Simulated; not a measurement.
# BW2: one candidate structure, part 2 of 2

Aim: relax BW2 from this start, structure reported for this formula (I4/mcm, No. 140), and see where it ends.

DFT PBE, scalar-relativistic, plane waves, PAW. The steps go on from the part before.

## 4. The relaxation

File input.yaml:

```yaml
crystal:
  lattice:
    - [-2.7881176363, 2.7881176363, 2.4004529694]
    - [2.7881176363, -2.7881176363, 2.4004529694]
    - [2.7881176363, 2.7881176363, -2.4004529694]
  atoms:
    - { symbol: B, position: [0.25, 0.25, 0.0] }
    - { symbol: B, position: [0.75, 0.75, 0.0] }
    - { symbol: W, position: [0.6701170546, 0.1701170546, 0.8402341092] }
    - { symbol: W, position: [0.1701170546, 0.3298829454, 0.5] }
    - { symbol: W, position: [0.3298829454, 0.8298829454, 0.1597658908] }
    - { symbol: W, position: [0.8298829454, 0.6701170546, 0.5] }
basis:
  ecutwfc: 420
kpoints:
  mp_grid: { grid: [10, 10, 10] }
hamiltonian:
  xc: pbe
scf:
  occupations: { method: gaussian, width: 0.1 }
output:
  forces: true
  stress: true
  eigenvalues: true
relax:
  adjacent_minimum: "off"
  f_tol: 0.01
  max_steps: 80
  cell: { stress_tol: 0.05 }
```

Command:

```
$ dft run input.yaml --threads 1 --pin off --max-ram 2560MiB --backend cpu --events-out ev --progress --plain --runs-dir out
```

Log:

```text
Warning: RAYON_NUM_THREADS=1 ignored (pool sized by the plan → 1); use --threads N
Engine: dft, x86_64-unknown-linux-gnu
Pseudopotentials: kind: paw
Pseudopotential: B, paw, valence charge 3, recommended cutoff 420 eV (normal), B.paw
Pseudopotential: W, paw, valence charge 14, recommended cutoff 420 eV (normal), W.paw
Functional definition: PBE
  parameter kappa = 0.804
  parameter beta = 0.06672455060314922
  exchange = pbe_x(kappa = kappa, mu = beta*pi^2/3)
  correlation = pbe_c(beta = beta)
Crystal: 6 atoms, lattice volume = 74.641 Å³
Basis set: ecut = 420 eV, 1481 PW (Γ), exchange–correlation on 64×64×64 points (8 copies of the dense FFT grid, shifted against one another)
Bands: 38, of which v1, the nominal top of the filled ones, is band 31 counted from 1 (30 counted from 0)
Symmetry: 16 space group operations
Space group: I4/mcm (ITA 140), of the structure as read, at distance tolerance 4.2e-5 Å
k-points: 102 of 1000
Non-local potential: B, projectors of the file, l = 0: 2, l = 1: 2, l = 2: 1
Non-local potential: W, projectors of the file, l = 0: 3, l = 1: 2, l = 2: 2, l = 3: 1
PAW form: soft (Blöchl's): semilocal exchange-correlation on the pseudo side does not see the compensation charge
PAW one-centre angular grid: B, 110 points (default); XC on 64 Gauss nodes
PAW one-centre angular grid: W, 590 points (default); XC on 64 Gauss nodes
Initial density: superposition of atomic densities (neutral atoms: chi_scale 0, normalization atom), corrected by the library's trained network
Initial wavefunctions: pseudopotential atomic-orbital guess
Functional: x = pbe(κ = 0.804, μ = 0.2195149727645171), c = pbe(β = 0.06672455060314922)
SCF iter   1: F=—  HF=-41852.713596 eV  |F-HF|=—  |Δ(HF+E_count)|=         —  Δρ=4.52e-3  dr2=5.78e-3  ethr=1.77e-3  ⟨swp⟩=5.3  Hψ=15299  notcnv=0
preconditioner: auto → Kerker (q_TF=auto, 2.645 Å⁻¹)  [metal: Δε(μ)=0.010 eV  Ē_g=6.319 eV  σ=0.100 eV  W_gap=0.06  n_scr=18 (ndim 8)  ℏωp=23.5 eV  f_vac=0.000  D(μ)=3.67/eV (n_scr^D=34)]
SCF iter   2: F=—  HF=-41852.713740 eV  |F-HF|=—  |Δ(HF+E_count)|=   1.44e-4  Δρ=2.68e-3  dr2=2.16e-3  ethr=9.32e-6  ⟨swp⟩=1.5  Hψ=5027  notcnv=0
SCF iter   3: F=—  HF=-41852.713968 eV  |F-HF|=—  |Δ(HF+E_count)|=   2.28e-4  Δρ=2.09e-4  dr2=1.67e-5  ethr=3.48e-6  ⟨swp⟩=1.1  Hψ=3764  notcnv=0
SCF iter   4: F=—  HF=-41852.713984 eV  |F-HF|=—  |Δ(HF+E_count)|=   1.58e-5  Δρ=3.79e-5  dr2=5.48e-7  ethr=2.69e-8  ⟨swp⟩=2.0  Hψ=5279  notcnv=0
iter 5 did not close the SCF: its close was put off for the readings that it lacked (scf_convergence_deferred on its scf_iter line)
SCF iter   5: F=-41852.713984 eV  HF=-41852.713984 eV  |F-HF|=1.36e-8  |Δ(HF+E_count)|=   2.62e-8  Δρ=7.87e-6  dr2=3.33e-8  ethr=8.84e-10  ⟨swp⟩=2.6  Hψ=6103  notcnv=0
SCF iter   6: F=-41852.713984 eV  HF=-41852.713984 eV  |F-HF|=5.24e-10  |Δ(HF+E_count)|=   3.80e-9  Δρ=1.20e-6  dr2=9.16e-10  ethr=5.36e-11  ⟨swp⟩=6.2  Hψ=13667  notcnv=0
SCF 1 converged in 6 iterations: F = -41852.713984 eV  dr2 = 9.16e-10
relax step   1: F+E_penalty+E_count = -41852.71398389 eV  Δ(F+E_penalty+E_count) = +0.000e0 eV  max|allowed force component| = 7.490e-3 eV/Å  Δτ_max = 0.0000 Å  P = -0.292 GPa  Ω = 74.641 Å³  (6 SCF iters, dr2 threshold 1.00e-7 eV, accepted)
Crystal: 6 atoms, lattice volume = 74.449 Å³
Basis set: ecut = 420 eV, 1463 PW (Γ), exchange–correlation on 64×64×64 points (8 copies of the dense FFT grid, shifted against one another)
Initial density: handed on by an earlier stage of this run
Initial wavefunctions: those handed on with the density
iter 1 solved again at ethr=4.38e-7 eV; its pass at ethr=3.10e-3 eV (dr2=2.71e-4 eV) is discarded
SCF iter   1: F=—  HF=-41852.714160 eV  |F-HF|=—  |Δ(HF+E_count)|=         —  Δρ=8.47e-4  dr2=4.38e-4  ethr=4.38e-7  ⟨swp⟩=3.0  Hψ=19646  notcnv=0
preconditioner: auto → Kerker (q_TF=auto, 2.646 Å⁻¹)  [metal: Δε(μ)=0.001 eV  Ē_g=6.338 eV  σ=0.100 eV  W_gap=0.01  n_scr=18 (ndim 8)  ℏωp=23.6 eV  f_vac=0.000  D(μ)=3.67/eV (n_scr^D=34)]
SCF iter   2: F=—  HF=-41852.714074 eV  |F-HF|=—  |Δ(HF+E_count)|=   8.69e-5  Δρ=4.65e-4  dr2=1.39e-4  ethr=4.38e-7  ⟨swp⟩=1.3  Hψ=3983  notcnv=0
SCF iter   3: F=—  HF=-41852.714026 eV  |F-HF|=—  |Δ(HF+E_count)|=   4.74e-5  Δρ=5.25e-5  dr2=1.46e-6  ethr=2.24e-7  ⟨swp⟩=2.3  Hψ=5403  notcnv=0
iter 4 did not close the SCF: its close was put off for the readings that it lacked (scf_convergence_deferred on its scf_iter line)
SCF iter   4: F=-41852.714026 eV  HF=-41852.714026 eV  |F-HF|=8.32e-9  |Δ(HF+E_count)|=   3.38e-7  Δρ=6.81e-6  dr2=2.50e-8  ethr=2.36e-9  ⟨swp⟩=2.6  Hψ=6678  notcnv=0
iter 5 did not close the SCF: its close was put off for the readings that it lacked (scf_convergence_deferred on its scf_iter line)
SCF iter   5: F=-41852.714026 eV  HF=-41852.714026 eV  |F-HF|=5.68e-10  |Δ(HF+E_count)|=   2.31e-9  Δρ=1.16e-6  dr2=1.11e-9  ethr=4.03e-11  ⟨swp⟩=2.0  Hψ=5197  notcnv=0
SCF iter   6: F=-41852.714026 eV  HF=-41852.714026 eV  |F-HF|=1.46e-11  |Δ(HF+E_count)|=  2.55e-10  Δρ=2.18e-7  dr2=3.32e-11  ethr=1.78e-12  ⟨swp⟩=1.0  Hψ=9802  notcnv=0
SCF 2 converged in 6 iterations: F = -41852.714026 eV  dr2 = 3.32e-11
relax step   2: F+E_penalty+E_count = -41852.71402585 eV  Δ(F+E_penalty+E_count) = -4.196e-5 eV  max|allowed force component| = 7.670e-3 eV/Å  Δτ_max = 0.0007 Å  P = +0.557 GPa  Ω = 74.449 Å³  energy of the carried Pulay correction = +1.497e-4 eV  (6 SCF iters, dr2 threshold 6.00e-7 eV, rejected (line search))
Crystal: 6 atoms, lattice volume = 74.576 Å³
iter 1 solved again at ethr=9.50e-8 eV; its pass at ethr=3.10e-3 eV (dr2=5.89e-5 eV) is discarded
SCF iter   1: F=—  HF=-41852.714430 eV  |F-HF|=—  |Δ(HF+E_count)|=         —  Δρ=3.94e-4  dr2=9.08e-5  ethr=9.50e-8  ⟨swp⟩=3.0  Hψ=19480  notcnv=0
preconditioner: auto → Kerker (q_TF=auto, 2.646 Å⁻¹)  [metal: Δε(μ)=0.002 eV  Ē_g=6.326 eV  σ=0.100 eV  W_gap=0.01  n_scr=18 (ndim 8)  ℏωp=23.6 eV  f_vac=0.000  D(μ)=3.69/eV (n_scr^D=34)]
SCF iter   2: F=—  HF=-41852.714425 eV  |F-HF|=—  |Δ(HF+E_count)|=   5.02e-6  Δρ=2.20e-4  dr2=3.00e-5  ethr=9.50e-8  ⟨swp⟩=1.1  Hψ=3888  notcnv=0
SCF iter   3: F=—  HF=-41852.714414 eV  |F-HF|=—  |Δ(HF+E_count)|=   1.06e-5  Δρ=2.55e-5  dr2=3.86e-7  ethr=4.85e-8  ⟨swp⟩=2.4  Hψ=5684  notcnv=0
SCF iter   4: F=—  HF=-41852.714417 eV  |F-HF|=—  |Δ(HF+E_count)|=   2.58e-6  Δρ=3.05e-6  dr2=5.55e-9  ethr=6.23e-10  ⟨swp⟩=2.2  Hψ=5775  notcnv=0
SCF iter   5: F=—  HF=-41852.714417 eV  |F-HF|=—  |Δ(HF+E_count)|=  7.86e-10  Δρ=6.07e-7  dr2=2.82e-10  ethr=8.95e-12  ⟨swp⟩=2.1  Hψ=5781  notcnv=0
SCF iter   6: F=-41852.714417 eV  HF=-41852.714417 eV  |F-HF|=0.00e0  |Δ(HF+E_count)|=  8.00e-11  Δρ=1.15e-7  dr2=7.58e-12  ethr=1.00e-12  ⟨swp⟩=5.0  Hψ=14173  notcnv=0
SCF 3 converged in 6 iterations: F = -41852.714417 eV  dr2 = 7.58e-12
relax step   3: F+E_penalty+E_count = -41852.71441652 eV  Δ(F+E_penalty+E_count) = -4.326e-4 eV  max|allowed force component| = 3.282e-4 eV/Å  Δτ_max = 0.0001 Å  P = -0.004 GPa  Ω = 74.576 Å³  energy of the carried Pulay correction = +5.108e-5 eV  (6 SCF iters, accepted)
Initial wavefunctions: pseudopotential atomic-orbital guess (no wavefunctions were taken with the density)
iter 1 solved again at ethr=4.37e-9 eV; its pass at ethr=3.10e-3 eV (dr2=2.71e-6 eV) is discarded
SCF iter   1: F=—  HF=-41852.714339 eV  |F-HF|=—  |Δ(HF+E_count)|=         —  Δρ=6.17e-6  dr2=3.66e-9  ethr=4.37e-9  ⟨swp⟩=4.1  Hψ=27601  notcnv=0
preconditioner: auto → Kerker (q_TF=auto, 2.646 Å⁻¹)  [metal: Δε(μ)=0.001 eV  Ē_g=6.326 eV  σ=0.100 eV  W_gap=0.01  n_scr=18 (ndim 8)  ℏωp=23.6 eV  f_vac=0.000  D(μ)=3.69/eV (n_scr^D=34)]
SCF iter   2: F=—  HF=-41852.714356 eV  |F-HF|=—  |Δ(HF+E_count)|=   1.74e-5  Δρ=3.26e-6  dr2=1.01e-9  ethr=5.91e-12  ⟨swp⟩=2.9  Hψ=6555  notcnv=0
iter 3 did not close the SCF: its close was put off for the readings that it lacked (scf_convergence_deferred on its scf_iter line)
SCF iter   3: F=-41852.714356 eV  HF=-41852.714356 eV  |F-HF|=1.46e-11  |Δ(HF+E_count)|=   1.47e-9  Δρ=2.06e-7  dr2=1.36e-11  ethr=1.63e-12  ⟨swp⟩=2.6  Hψ=7203  notcnv=0
iter 4 did not close the SCF: its close was put off for the readings that it lacked (scf_convergence_deferred on its scf_iter line)
SCF iter   4: F=-41852.714356 eV  HF=-41852.714356 eV  |F-HF|=2.18e-11  |Δ(HF+E_count)|=  2.18e-11  Δρ=5.41e-8  dr2=1.22e-12  ethr=1.00e-12  ⟨swp⟩=1.0  Hψ=3876  notcnv=0
iter 5 did not close the SCF: its close was put off for the readings that it lacked (scf_convergence_deferred on its scf_iter line)
SCF iter   5: F=-41852.714356 eV  HF=-41852.714356 eV  |F-HF|=7.28e-12  |Δ(HF+E_count)|=  2.91e-11  Δρ=9.15e-9  dr2=6.92e-14  ethr=1.00e-12  ⟨swp⟩=1.0  Hψ=3876  notcnv=0
iter 6 did not close the SCF: its close was put off for the readings that it lacked (scf_convergence_deferred on its scf_iter line)
SCF iter   6: F=-41852.714356 eV  HF=-41852.714356 eV  |F-HF|=1.46e-11  |Δ(HF+E_count)|=    0.00e0  Δρ=1.49e-9  dr2=1.65e-15  ethr=1.00e-12  ⟨swp⟩=1.0  Hψ=3876  notcnv=0
SCF iter   7: F=-41852.714356 eV  HF=-41852.714356 eV  |F-HF|=2.18e-11  |Δ(HF+E_count)|=  7.28e-12  Δρ=3.30e-10  dr2=1.31e-16  ethr=1.00e-12  ⟨swp⟩=1.2  Hψ=8283  notcnv=0
SCF 4 converged in 7 iterations: F = -41852.714356 eV  dr2 = 1.31e-16
relax step   4: F+E_penalty+E_count = -41852.71435634 eV  Δ(F+E_penalty+E_count) = +6.018e-5 eV  max|allowed force component| = 3.347e-4 eV/Å  Δτ_max = 0.0000 Å  P = -0.005 GPa  Ω = 74.576 Å³  stress off target by 8.16e-3 GPa  SCF on the basis re-selected at this cell (its energy is not comparable with the rows above)  (7 SCF iters)
basis re-selected at this cell: Δ(F+E_penalty+E_count) = +6.018e-5 eV, ΔP = -0.000 GPa vs the last step (what re-selecting the basis moved, of the pressure what is left beyond the Pulay correction that the steps carried, after the strain that the cell walked since its last selection, with what the two solves' SCF thresholds leave and, on support functions, any second-order correction that the steps lacked; it is no measure of the basis error at this ecutwfc). This SCF's stress stands 8.16e-3 GPa from its target on what of the cell is left free (relax.cell.stress_tol is 5.00e-2 GPa) and its largest allowed force component is 3.35e-4 eV/Å (relax.f_tol is 1.00e-2 eV/Å): within both
SCF converged after 7 iterations
Free energy (F): -41852.714356 eV
Harris-Foulkes:  -41852.714356 eV  (|F-HF|=2.18e-11)
Internal energy: -41852.695911 eV  (E = F + TS)
E sigma→0 (E₀):  -41852.705134 eV
Entropy (-TS):   -0.018446 eV (-3.074 meV/atom)
Fermi energy:    21.434604 eV
--- Per-component energies (eV) ---
  E_band       = -313.305386
  E_kinetic    = 1900.354907
  E_local      = -2568.124731  (includes V_loc(G=0)·N_el)
  E_nonlocal   = 22.292814
  E_hartree    = 936.155179
  E_xc         = -1134.389059
  E_vxc        = -1034.609059  (∫ρ·V_xc dr)
  E_paw        = -34407.020721  (= ΣΔE_a)
  E_vpaw       = -505.529452  (= ΣTr[D̂ρ^β])
  E_aug_tail   = -0.000223  (compensation charges beyond the density's cutoff)
  E_ewald      = -6601.964076
  E_smearing   = -0.018446  (= −TS)
  E_closure    = 0.000000  (closes the sum)
  Σ components = -41852.714356   (vs F -41852.714356, Δ=0.00e0)
--- Forces (eV/Å), atoms counted from 1 ---
  atom   1  B     -0.00000000     0.00000000     0.00000000
  atom   2  B     -0.00000000     0.00000000     0.00000000
  atom   3  W     -0.00033466    -0.00033466     0.00000000
  atom   4  W      0.00033466    -0.00033466     0.00000000
  atom   5  W      0.00033466     0.00033466     0.00000000
  atom   6  W     -0.00033466     0.00033466     0.00000000
  max |Σ_I F_I| component: 1.04e-16 eV/Å
--- Stress (GPa, compression-positive) ---
       -0.002677       0.000000       0.000000
        0.000000      -0.002677       0.000000
       -0.000000      -0.000000      -0.008159
  P = ⅓ Tr σ = -0.0045 GPa (-0.045 kbar)
--- Band table (eV; the first three rows and the last of 102) ---
  k-point 0: bands = ["-52.7119", "-52.6315", "-52.5646", "-52.5646", "-17.2909", "-17.2667", "-17.2667", "-17.1914", "-17.1914", "-17.0826", "-17.0031", "-16.7652", "-16.7054", "-16.4326", "-16.3993", "-16.3993", "9.2269", "13.1493", "15.5066", "16.7804", "16.7804", "16.8955", "17.1227", "17.9782", "17.9782", "18.1669", "18.1669", "18.7151", "19.8607", "20.3026", "21.4365", "22.2424", "22.2424", "22.8089", "23.8046", "23.8046", "24.6763", "26.9434"]
  k-point 1: bands = ["-52.7090", "-52.6320", "-52.5670", "-52.5646", "-17.2978", "-17.2777", "-17.2669", "-17.1931", "-17.1848", "-17.0644", "-16.9808", "-16.7797", "-16.6910", "-16.4353", "-16.4241", "-16.4010", "9.3472", "13.2235", "15.2671", "16.3602", "17.0868", "17.1747", "17.2724", "17.6473", "17.9671", "18.0411", "18.1995", "18.7169", "19.9316", "20.3127", "21.4176", "21.8890", "22.0469", "23.1498", "23.8282", "24.0964", "24.7582", "26.6248"]
  k-point 2: bands = ["-52.7010", "-52.6333", "-52.5738", "-52.5646", "-17.3045", "-17.2977", "-17.2673", "-17.1876", "-17.1741", "-17.0249", "-16.9349", "-16.8186", "-16.6538", "-16.4881", "-16.4439", "-16.4064", "9.6912", "13.4379", "14.8449", "15.9155", "16.8788", "17.3258", "17.4920", "17.6788", "17.8170", "18.0186", "18.2884", "18.5005", "20.1220", "20.4894", "21.3489", "21.4512", "21.5536", "23.5760", "23.9363", "24.7134", "24.9523", "25.6594"]
  k-point 101: bands = ["-52.6343", "-52.6343", "-52.6137", "-52.5910", "-17.5536", "-17.3565", "-17.2976", "-17.0903", "-17.0549", "-17.0549", "-16.7430", "-16.7395", "-16.5464", "-16.5464", "-16.5077", "-16.5077", "12.5007", "13.5902", "14.3510", "14.3510", "15.9658", "16.3317", "16.3317", "17.5914", "18.0435", "18.9778", "19.5186", "19.5699", "19.5699", "19.6170", "20.3656", "21.4339", "21.4339", "21.7046", "22.7205", "23.8891", "23.8891", "24.9310"]
--- Relaxed structure (3 steps of the walk, 2 accepted, 1 SCFs on fresh bases) ---
  F+E_penalty+E_count = -41852.71435634 eV   max|allowed force component| = 3.347e-4 eV/Å   (the final SCF, on the basis selected at the relaxed cell)
  cell:  # Å, volume = 74.5765 Å³
    - [-2.789755760097965, 2.789755760097965, 2.3955727427671754]
    - [2.789755760097965, -2.789755760097965, 2.3955727427671754]
    - [2.789755760097965, 2.789755760097965, -2.3955727427671754]
  atoms:
    - { symbol: B, position: [0.24999999999999997, 0.24999999999999997, -8.101360203039683e-22] }
    - { symbol: B, position: [0.7499999999999999, 0.7499999999999999, -8.101360203039581e-22] }
    - { symbol: W, position: [0.6701277511496796, 0.17012775114967962, 0.840255502299359] }
    - { symbol: W, position: [0.1701277511496795, 0.32987224885032035, 0.4999999999999999] }
    - { symbol: W, position: [0.3298722488503203, 0.8298722488503202, 0.1597444977006408] }
    - { symbol: W, position: [0.8298722488503203, 0.6701277511496795, 0.4999999999999999] }
```

Run time: 30 s. Hardware: 1 thread of Intel Xeon 6975P-C (Granite Rapids), shared host; peak memory 0.53 GiB.

Relaxation path:

| step | E - E(step 1) (eV/cell) | largest force component (eV/Å) | pressure (GPa) | volume (Å³) |
| --- | --- | --- | --- | --- |
| 1 | 0.0000 | 0.0075 | -0.29 | 74.64 |
| 2 | 0.0000 | 0.0077 | 0.56 | 74.45 |
| 3 | -0.0004 | 0.0003 | 0.00 | 74.58 |
| 4 | -0.0004 | 0.0003 | 0.00 | 74.58 |

Step 1 is the start. Step 4 repeats the geometry before it on a plane-wave basis chosen anew for that cell, so its energy need not be comparable with the rows above. Step 2 was tried and not accepted.

Lengths and angles in the start's conventional setting:

|  | before | after | change |
| --- | --- | --- | --- |
| a (Å) | 5.576 | 5.580 | +0.1 % |
| b (Å) | 5.576 | 5.580 | +0.1 % |
| c (Å) | 4.801 | 4.791 | -0.2 % |
| volume (Å³/atom) | 12.44 | 12.43 | -0.1 % |
| shortest distance (Å) | 2.393 | 2.392 | 0.0 % |
| space group (0.01 Å) | I4/mcm | I4/mcm | same |

Forces and stress were held to the start's 16 operations: a distortion of lower symmetry was not tested.

## 5. Results

This closing draws on all 2 parts. Changes of volume or cell count from the first structure of part 1.

Formation energies count from the elements, computed with the same settings in runs not shown here.

```
                          quantity                                                                      value
               cell (conventional)  a = 5.580 Å, b = 5.580 Å, c = 4.791 Å, α = 90.00°, β = 90.00°, γ = 90.00°
                       space group                                                           I4/mcm (No. 140)
                            volume                                                              12.43 Å³/atom
                   gap on the mesh                                                               none (metal)
formation energy from the elements                                                             -0.263 eV/atom
```

In words: The space group stayed I4/mcm, and from the first guess the volume went from 12.26 to 12.43 Å³/atom. With -0.26 eV/atom it lies under the elements, which doesn't yet make it stable against other compounds of them. Spin-orbit coupling is left out for W.
